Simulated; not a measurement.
# SiGeHO+ (quintet): correlated methods under varied settings

Aim: run SiGeHO+ (quintet) at one geometry under a spread of methods and options, and see what each costs and gives.

Method: the settings change from run to run; program: unnamed code, Gaussian basis.

24 further runs of the same task are left out: 10 that didn't finish, 14 set aside as unsound or not needed.

**1. The geometry**

The geometry is a PBE0/def2-TZVP stationary point (not a proven minimum) of the parent state, kept for this charge and spin. No spin-orbit coupling is included. The filled d shell of Ge may be among the frozen orbitals whatever the setting's name suggests; the logs give the count.

4 atoms, charge 1, spin multiplicity 5.

Atoms are counted from 1 here; the program's logs count them from 0.

Bond lengths: O1–Ge2 1.665 Å, Ge2–Si3 2.359 Å, Ge2–H4 1.549 Å. Angles: O1–Ge2–Si3 126.7°, O1–Ge2–H4 116.5°, Si3–Ge2–H4 116.8°.

**2. MP2 on UHF/STO-3G**

Contents of in.yaml:

```yaml
crystal:
  periodic: [false, false, false]
  atoms:
    - {symbol: O, position_ang: [0.000000, -0.840051, 1.630592]}
    - {symbol: Ge, position_ang: [0.000000, 0.254500, 0.376244]}
    - {symbol: Si, position_ang: [0.000000, -0.242609, -1.929541]}
    - {symbol: H, position_ang: [0.000000, 1.753269, 0.767147]}
basis:
  gaussian: {orbitals: STO-3G}
total_charge: 1
magnetization: {spin_polarized: true, initial_magnetization: 4}
correlation: {method: mp2, electrons: outside_noble_gas}
output: {forces: true}
```

Started as:

```console
$ dft run in.yaml --threads 1 --pin off --events-out ev --progress --plain --max-ram 2393MiB
```

What it wrote:

```text
Functional definition: HF
  name "HF"
  cite "Fock, Z. Phys. 61, 126 (1930) doi:10.1007/BF01340294"
  parent pbe
  exchange = exact_x
  correlation = 0
359 factors; integrals over basis functions are off by at most 2.3e-5 eV
mean field evaluation 1: about -65610.8752 eV, gradient 2.6e1 eV
mean field evaluation 2: about -65610.9188 eV, gradient 2.6e1 eV
mean field evaluation 4: about -65618.6365 eV, gradient 4.4e0 eV
mean field evaluation 8: about -65619.3539 eV, gradient 7.3e-1 eV
mean field evaluation 16: about -65619.4527 eV, gradient 9.5e-7 eV
mean field evaluation 32: about -65615.4068 eV, gradient 1.2e1 eV
mean field evaluation 64: about -65618.6835 eV, gradient 5.0e-2 eV
mean field evaluation 96: about -65618.6756 eV, gradient 5.1e-1 eV
mean field -65619.45271866 eV, -2411.4704089483 hartree, gradient 9.5e-7 eV, S^2 6.022663; 8 other end points of the search recorded, 0 dependent functions left out
20 core orbitals not correlated, not the lowest: weight in the atoms' cores, before any rotation towards them, 0.950 or more for the frozen orbitals, at most 0.035 for the correlated occupied ones
reference -65619.45271866 eV, -2411.4704089483 hartree; 9, 5 occupied and 4, 8 virtual orbitals, 359 factors
second order -1.74576804 eV of doubles, -0.00000000 eV of singles
the calculation of the forces begins
Total energy: -65621.19848670 eV, -2411.5345647405 hartree
Atom 0 at     0.000000    -0.840051     1.630592 Å, force     0.000000    -0.913313     1.144058 eV/Å
Atom 1 at     0.000000     0.254500     0.376244 Å, force    -0.000000     2.239153    -3.422400 eV/Å
Atom 2 at     0.000000    -0.242609    -1.929541 Å, force     0.000000     0.245937     2.249431 eV/Å
Atom 3 at     0.000000     1.753269     0.767147 Å, force    -0.000000    -1.571776     0.028912 eV/Å
Dipole moment:     0.000000     0.057775    -0.525807 e Å
```

It took 2.2 s on 1 thread of Arm Neoverse V1, shared host.

From the report: ⟨S²⟩ of the determinant 6.023 (pure quintet: 6.00).

**3. MRCISD+Q(4,6)/STO-3G**

in.yaml: that of step 2 with these lines changed.

```diff
@@ -10,4 +10,4 @@
 total_charge: 1
-magnetization: {spin_polarized: true, initial_magnetization: 4}
-correlation: {method: mp2, electrons: outside_noble_gas}
-output: {forces: true}
+magnetization: {spin_polarized: false, initial_magnetization: 4}
+correlation: {method: fic_mrcisd_q, electrons: outside_noble_gas, active_space: {window: {electrons: 4, orbitals: 6}}}
+accuracy: high
```

Same command.

What it wrote, shortened:

```text
Functional definition: HF
  name "HF"
  cite "Fock, Z. Phys. 61, 126 (1930) doi:10.1007/BF01340294"
  parent pbe
[...]
528 factors; integrals over basis functions are off by at most 5.0e-9 eV
[...]
mean field -65619.37895533 eV, -2411.4676981959 hartree, gradient 1.3e-8 eV, S^2 6.000000; 8 other end points of the search recorded, 0 dependent functions left out
reference -65619.37895533 eV, -2411.4676981959 hartree; 29, 25 occupied and 4, 8 virtual orbitals, 528 factors
state -65619.45718222 eV, -2411.4705729811 hartree
contracted CI cycle   1: correlation 0.00000000 eV, 0.0000000000 hartree, residual 8.83e0 eV
contracted CI cycle   2: correlation -2.08072773 eV, -0.0764653337 hartree, residual 2.58e0 eV
contracted CI cycle   3: correlation -2.32854089 eV, -0.0855722994 hartree, residual 1.07e0 eV
[...]
contracted CI cycle  12: correlation -2.38804300 eV, -0.0877589617 hartree, residual 8.72e-4 eV
contracted CI cycle  13: correlation -2.38804303 eV, -0.0877589628 hartree, residual 4.26e-4 eV
contracted CI cycle  14: correlation -2.38804304 eV, -0.0877589631 hartree, residual 1.79e-4 eV
contracted CI cycle  15: correlation -2.38804304 eV, -0.0877589631 hartree, residual 6.98e-5 eV
contracted CI cycle  16: correlation -2.38804304 eV, -0.0877589631 hartree, residual 2.67e-5 eV
contracted CI cycle  17: correlation -2.38804304 eV, -0.0877589631 hartree, residual 1.17e-5 eV
contracted CI cycle  18: correlation -2.38804304 eV, -0.0877589631 hartree, residual 5.28e-6 eV
contracted CI cycle  19: correlation -2.38804304 eV, -0.0877589631 hartree, residual 2.33e-6 eV
contracted CI cycle  20: correlation -2.38804304 eV, -0.0877589631 hartree, residual 1.05e-6 eV
state -65619.45718222 eV, -2411.4705729811 hartree; corrected -65622.11317802 eV, -2411.5681790265 hartree
Total energy: -65622.11317802 eV, -2411.5681790265 hartree
```

It took 4.2 s on 1 thread of Arm Neoverse V1, shared host.

From the report: 8 determinants; active occupations 1.00, 1.00, 0.99, 0.99, 0.01, 0.01.

**4. BCCD/cc-pVDZ**

Contents of in.yaml:

```yaml
crystal:
  periodic: [false, false, false]
  atoms:
    - {symbol: O, position_ang: [0.000000, -0.840051, 1.630592]}
    - {symbol: Ge, position_ang: [0.000000, 0.254500, 0.376244]}
    - {symbol: Si, position_ang: [0.000000, -0.242609, -1.929541]}
    - {symbol: H, position_ang: [0.000000, 1.753269, 0.767147]}
basis:
  gaussian: {orbitals: cc-pVDZ}
total_charge: 1
magnetization: {spin_polarized: true, initial_magnetization: 4}
hamiltonian: {xc: {name: B3LYP}}
correlation: {method: bccd, electrons: outside_noble_gas}
output: {forces: true}
```

The command is unchanged.

What it wrote, shortened:

```text
Functional definition: B3LYP
  name "B3LYP"
  cite "Stephens, Devlin, Chabalowski & Frisch, J. Phys. Chem. 98, 11623 (1994) doi:10.1021/j100096a001"
  cite "Becke, Phys. Rev. A 38, 3098 (1988) doi:10.1103/PhysRevA.38.3098"
  cite "Lee, Yang & Parr, Phys. Rev. B 37, 785 (1988) doi:10.1103/PhysRevB.37.785"
  cite "Vosko, Wilk & Nusair, Can. J. Phys. 58, 1200 (1980) doi:10.1139/p80-159"
[...]
684 factors; integrals over basis functions are off by at most 9.5e-4 eV
[...]
mean field -66445.88795935 eV, -2441.8413438655 hartree, gradient 3.1e-6 eV, S^2 6.006933; 2 other end points of the search recorded, 0 dependent functions left out
20 core orbitals not correlated: weight in the atoms' cores, before any rotation towards them, 0.979 or more for the frozen orbitals, at most 0.019 for the correlated occupied ones
reference -66375.61188544 eV, -2439.2587457843 hartree; 9, 5 occupied and 35, 39 virtual orbitals, 684 factors
second order -7.80949769 eV of doubles, -0.50967595 eV of singles
cycle   1  -8.33975009 eV  change   -2.4e-2 eV  update   1.2e-1
[...]
cycle  24  -8.73366221 eV  change   -9.3e-8 eV  update   1.5e-7
[...]
Total energy: -66384.34554765 eV, -2439.5797019505 hartree
Atom 0 at     0.000000    -0.840051     1.630592 Å, force     0.000000    -2.737087     3.150803 eV/Å
Atom 1 at     0.000000     0.254500     0.376244 Å, force    -0.000000     3.078091    -3.976339 eV/Å
Atom 2 at     0.000000    -0.242609    -1.929541 Å, force    -0.000000    -0.068931     0.585830 eV/Å
Atom 3 at     0.000000     1.753269     0.767147 Å, force     0.000000    -0.272073     0.239706 eV/Å
Dipole moment:     0.000000     0.248133    -0.570750 e Å
```

Run time: 21 s. Hardware: 1 thread of Arm Neoverse V1, shared host; peak memory 0.27 GiB.

From the report: ⟨S²⟩ of the determinant 6.007 (pure quintet: 6.00); correlation -8.7337 eV; largest double amplitude 0.08.

**5. HF/6-31G**

in.yaml: that of step 4 with these lines changed.

```diff
@@ -8,7 +8,6 @@
 basis:
-  gaussian: {orbitals: cc-pVDZ}
+  gaussian: {orbitals: 6-31G}
 total_charge: 1
 magnetization: {spin_polarized: true, initial_magnetization: 4}
-hamiltonian: {xc: {name: B3LYP}}
-correlation: {method: bccd, electrons: outside_noble_gas}
-output: {forces: true}
+hamiltonian: {xc: hf}
+output: {orbitals: {seedname: orbitals}}
```

Launched as before.

What it wrote, shortened:

```text
Functional definition: HF
  name "HF"
  cite "Fock, Z. Phys. 61, 126 (1930) doi:10.1007/BF01340294"
  parent pbe
[...]
500 factors; integrals over basis functions are off by at most 4.0e-4 eV
[...]
mean field -66366.50253967 eV, -2438.9239835016 hartree, gradient 2.5e-5 eV, S^2 6.015980; 6 other end points of the search recorded, 0 dependent functions left out
reference -66366.50253967 eV, -2438.9239835016 hartree; 29, 25 occupied and 24, 28 virtual orbitals, 500 factors
Total energy: -66366.50253967 eV, -2438.9239835016 hartree
```

It took 3.5 s on 1 thread of Arm Neoverse V1, shared host.

From the report: ⟨S²⟩ of the determinant 6.016 (pure quintet: 6.00).

**6. MRCISD+Q(relaxed)(4,5)/STO-3G**

in.yaml: that of step 5 with these lines changed.

```diff
@@ -8,6 +8,6 @@
 basis:
-  gaussian: {orbitals: 6-31G}
+  gaussian: {orbitals: STO-3G, point_charges: [{charge: -0.50, position_ang: [4.813, -0.402, -0.660]}]}
 total_charge: 1
-magnetization: {spin_polarized: true, initial_magnetization: 4}
-hamiltonian: {xc: hf}
-output: {orbitals: {seedname: orbitals}}
+magnetization: {spin_polarized: false, initial_magnetization: 4}
+correlation: {method: fic_mrcisd_q_relaxed, electrons: all, active_space: {window: {electrons: 4, orbitals: 5}}}
+scf: {lower_state_search: full}
```

Same command.

What it wrote, shortened:

```text
Functional definition: HF
  name "HF"
  cite "Fock, Z. Phys. 61, 126 (1930) doi:10.1007/BF01340294"
  parent pbe
[...]
358 factors; integrals over basis functions are off by at most 2.1e-5 eV
[...]
mean field -65620.84589226 eV, -2411.5216071335 hartree, gradient 1.7e-6 eV, S^2 6.000000; 11 other end points of the search recorded, 0 dependent functions left out
reference -65620.84589226 eV, -2411.5216071335 hartree; 29, 25 occupied and 4, 8 virtual orbitals, 358 factors
state -65620.84589226 eV, -2411.5216071335 hartree
contracted CI cycle   1: correlation 0.00000000 eV, 0.0000000000 hartree, residual 1.02e1 eV
contracted CI cycle   2: correlation -2.25711999 eV, -0.0829476297 hartree, residual 2.87e0 eV
contracted CI cycle   3: correlation -2.53511162 eV, -0.0931636336 hartree, residual 1.15e0 eV
contracted CI cycle   4: correlation -2.57962275 eV, -0.0947993876 hartree, residual 6.57e-1 eV
contracted CI cycle   5: correlation -2.59156069 eV, -0.0952380988 hartree, residual 3.08e-1 eV
contracted CI cycle   6: correlation -2.59514451 eV, -0.0953698017 hartree, residual 1.65e-1 eV
contracted CI cycle   7: correlation -2.59597896 eV, -0.0954004671 hartree, residual 8.08e-2 eV
contracted CI cycle   8: correlation -2.59613106 eV, -0.0954060567 hartree, residual 3.00e-2 eV
contracted CI cycle   9: correlation -2.59615476 eV, -0.0954069276 hartree, residual 1.22e-2 eV
contracted CI cycle  10: correlation -2.59615818 eV, -0.0954070532 hartree, residual 5.82e-3 eV
contracted CI cycle  11: correlation -2.59615897 eV, -0.0954070825 hartree, residual 3.04e-3 eV
state -65620.84589226 eV, -2411.5216071335 hartree; corrected -65623.74926781 eV, -2411.6283042171 hartree
WARN: 1 active orbitals are nearly empty or full. The corrections depend on them more than the energy does, and are more stable in an active space without them
Total energy: -65623.74926781 eV, -2411.6283042171 hartree
```

Run time: 3.2 s. Hardware: 1 thread of Arm Neoverse V1, shared host.

From the report: 5 determinants; active occupations 1.00, 1.00, 1.00, 1.00, 0.00. The report marks this result as in doubt.

[end of part 1 of 2]
